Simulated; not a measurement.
**SnO2 (I4_1/amd): charge-density difference against the sublattices**

Aim: a charge-density difference against the sublattices, for SnO2 (I4_1/amd), run from a script.

Program: an electronic-structure code through its Python package. Level of theory: DFT PBEsol, plane waves, PAW. These are calculated values, not measurements.

## Step 1: Starting point

It takes space group I4_1/amd (No. 141, tetragonal). The conventional cell has a = 4.000 Å, b = 4.000 Å, c = 10.247 Å, α = 90.00°, β = 90.00°, γ = 90.00°. Around Sn (site symmetry -4m2) lie 6 O at 2.06 to 2.09 Å. O (site symmetry 2mm) is surrounded by 3 Sn at 2.06 to 2.09 Å.

The script holds or builds the structure itself.

## Step 2: Script

File sno2_drho.py:

```python
'''Charge transfer in SnO2 from a density difference.'''

import warnings

import dft as az
import numpy as np

FILLING = 'fermi_dirac'
SMEARING_WIDTH = 0.1
FUNCTIONAL = 'PBEsol'
ECUT = 460
KGRID = (8, 8, 8)

vectors0 = np.array([
    [-2.00006861, 2.00006861, 5.12367886],
    [2.00006861, -2.00006861, 5.12367886],
    [2.00006861, 2.00006861, -5.12367886],
])
sites = [
    ('Sn', (0.75, 0.25, 0.5)),
    ('Sn', (0.0, 0.0, 0.0)),
    ('O', (0.79652259, 0.79652259, 0.0)),
    ('O', (0.95347741, 0.45347741, 0.5)),
    ('O', (0.20347741, 0.20347741, 0.0)),
    ('O', (0.54652259, 0.04652259, 0.5)),
]


def make_crystal(cell):
    crystal = az.Crystal(lattice=az.Lattice.of(cell))
    for symbol, position in sites:
        crystal = crystal.atom(symbol, position)
    return crystal

warnings.simplefilter('ignore', az.DeckWarning)

# same cell, cutoff and mesh for the crystal and its parts
def solve(crystal):
    return (
        crystal.calculation()
        .occupations(FILLING, width=SMEARING_WIDTH)  # fractional filling near the Fermi level
        .functional(FUNCTIONAL)
        .basis(ECUT, grid_basis='typed')  # plane waves up to this kinetic energy
        .kpoints(*KGRID)
        .density()
        .run(threads=1)
    )


whole = solve(make_crystal(vectors0))
difference = whole.density().channels[0].density_e_per_ang3.copy()
binding = whole.report['free_energy_ev']
for element in ['Sn', 'O']:
    part = az.Crystal(lattice=az.Lattice.of(vectors0))
    for symbol, position in sites:
        if symbol == element:
            part = part.atom(symbol, position)
    alone = solve(part)
    difference -= alone.density().channels[0].density_e_per_ang3
    binding -= alone.report['free_energy_ev']
    print(f'{element} sublattice: {alone.report["n_electrons"]:g} electrons, {alone.report["n_iterations"]} iterations')

voxel = abs(np.linalg.det(vectors0)) / difference.size
print(f'energy of the crystal less its unpolarised sublattices: {binding / len(sites):.4f} eV/atom')
print(f'net charge of the difference {difference.sum() * voxel:.5f} e, charge moved {0.5 * np.abs(difference).sum() * voxel:.3f} e')
print(f'extremes {difference.min():.4f} and {difference.max():.4f} e/A^3')
for (symbol, position) in sites:
    index = tuple(int(round(p * n)) % n for p, n in zip(position, difference.shape))
    print(f'  change of the pseudo-density at the grid point nearest {symbol}: {difference[index]:+.4f} e/A^3')
profile = difference.mean(axis=(0, 1))
print('planar mean along the third vector:', np.round(profile[:: max(len(profile) // 12, 1)], 4))
```

## Step 3: Launch

Run with:

```bash
$ python sno2_drho.py
```

The program printed:

```text
Sn sublattice: 28 electrons, 6 iterations
O sublattice: 24 electrons, 7 iterations
energy of the crystal less its unpolarised sublattices: -4.3279 eV/atom
net charge of the difference -0.00000 e, charge moved 2.020 e
extremes -0.1234 and 0.4830 e/A^3
  change of the pseudo-density at the grid point nearest Sn: +0.4681 e/A^3
  change of the pseudo-density at the grid point nearest Sn: +0.4830 e/A^3
  change of the pseudo-density at the grid point nearest O: +0.0389 e/A^3
  change of the pseudo-density at the grid point nearest O: +0.0328 e/A^3
  change of the pseudo-density at the grid point nearest O: +0.0389 e/A^3
  change of the pseudo-density at the grid point nearest O: +0.0575 e/A^3
planar mean along the third vector: [ 0.0057  0.0051  0.0002 -0.0062 -0.0077 -0.0033  0.0033  0.0057  0.0057
  0.0033 -0.0033 -0.0077 -0.0062  0.0002  0.0051]
```

It took 18 s on 1 thread of Intel Xeon Platinum 8488C (Sapphire Rapids), shared host; peak memory 0.53 GiB.

## Step 4: What the script built

Run 3 starts from these 4 atoms:

```xyz
4
Lattice="-2.000 2.000 5.124 2.000 -2.000 5.124 2.000 2.000 -5.124" Properties=species:S:1:pos:R:3 pbc="T T T"
O     0.000    0.000    8.162
O     0.000    2.000    4.647
O     0.000    0.000    2.085
O     0.000    2.000    0.477
```

## Step 5: What each run gave

From the records of these 3 runs:

```
run          system  energy (eV/atom)  volume (Å³/atom)  SCF cycles  CPU time (s)
  1  SnO2 (6 atoms)        -2357.1085             13.66           6           6.7
  2    Sn (2 atoms)        -5949.2700             40.99           6           4.4
  3     O (4 atoms)         -554.5360             20.50           7           5.4
```

Energies are free energies F = E - TS of the smeared occupations. Totals carry meaning only in balanced differences at one level of theory.

## Step 6: Summary of results

```
                    quantity            value
                charge moved          2.020 e
crystal less its sublattices  -4.3279 eV/atom
               runs compared                3
```

All 3 runs converged, in 6 to 7 cycles. Notes:
- Densities and potentials on the grid are those of the valence electrons, and inside the cores they hang on the potentials used.
- This cell is a computed structure, which may not be the phase found in nature.
- The fields are smooth valence densities, so values at the nuclei aren't all-electron ones; the sublattices are artificial, unpolarised references.
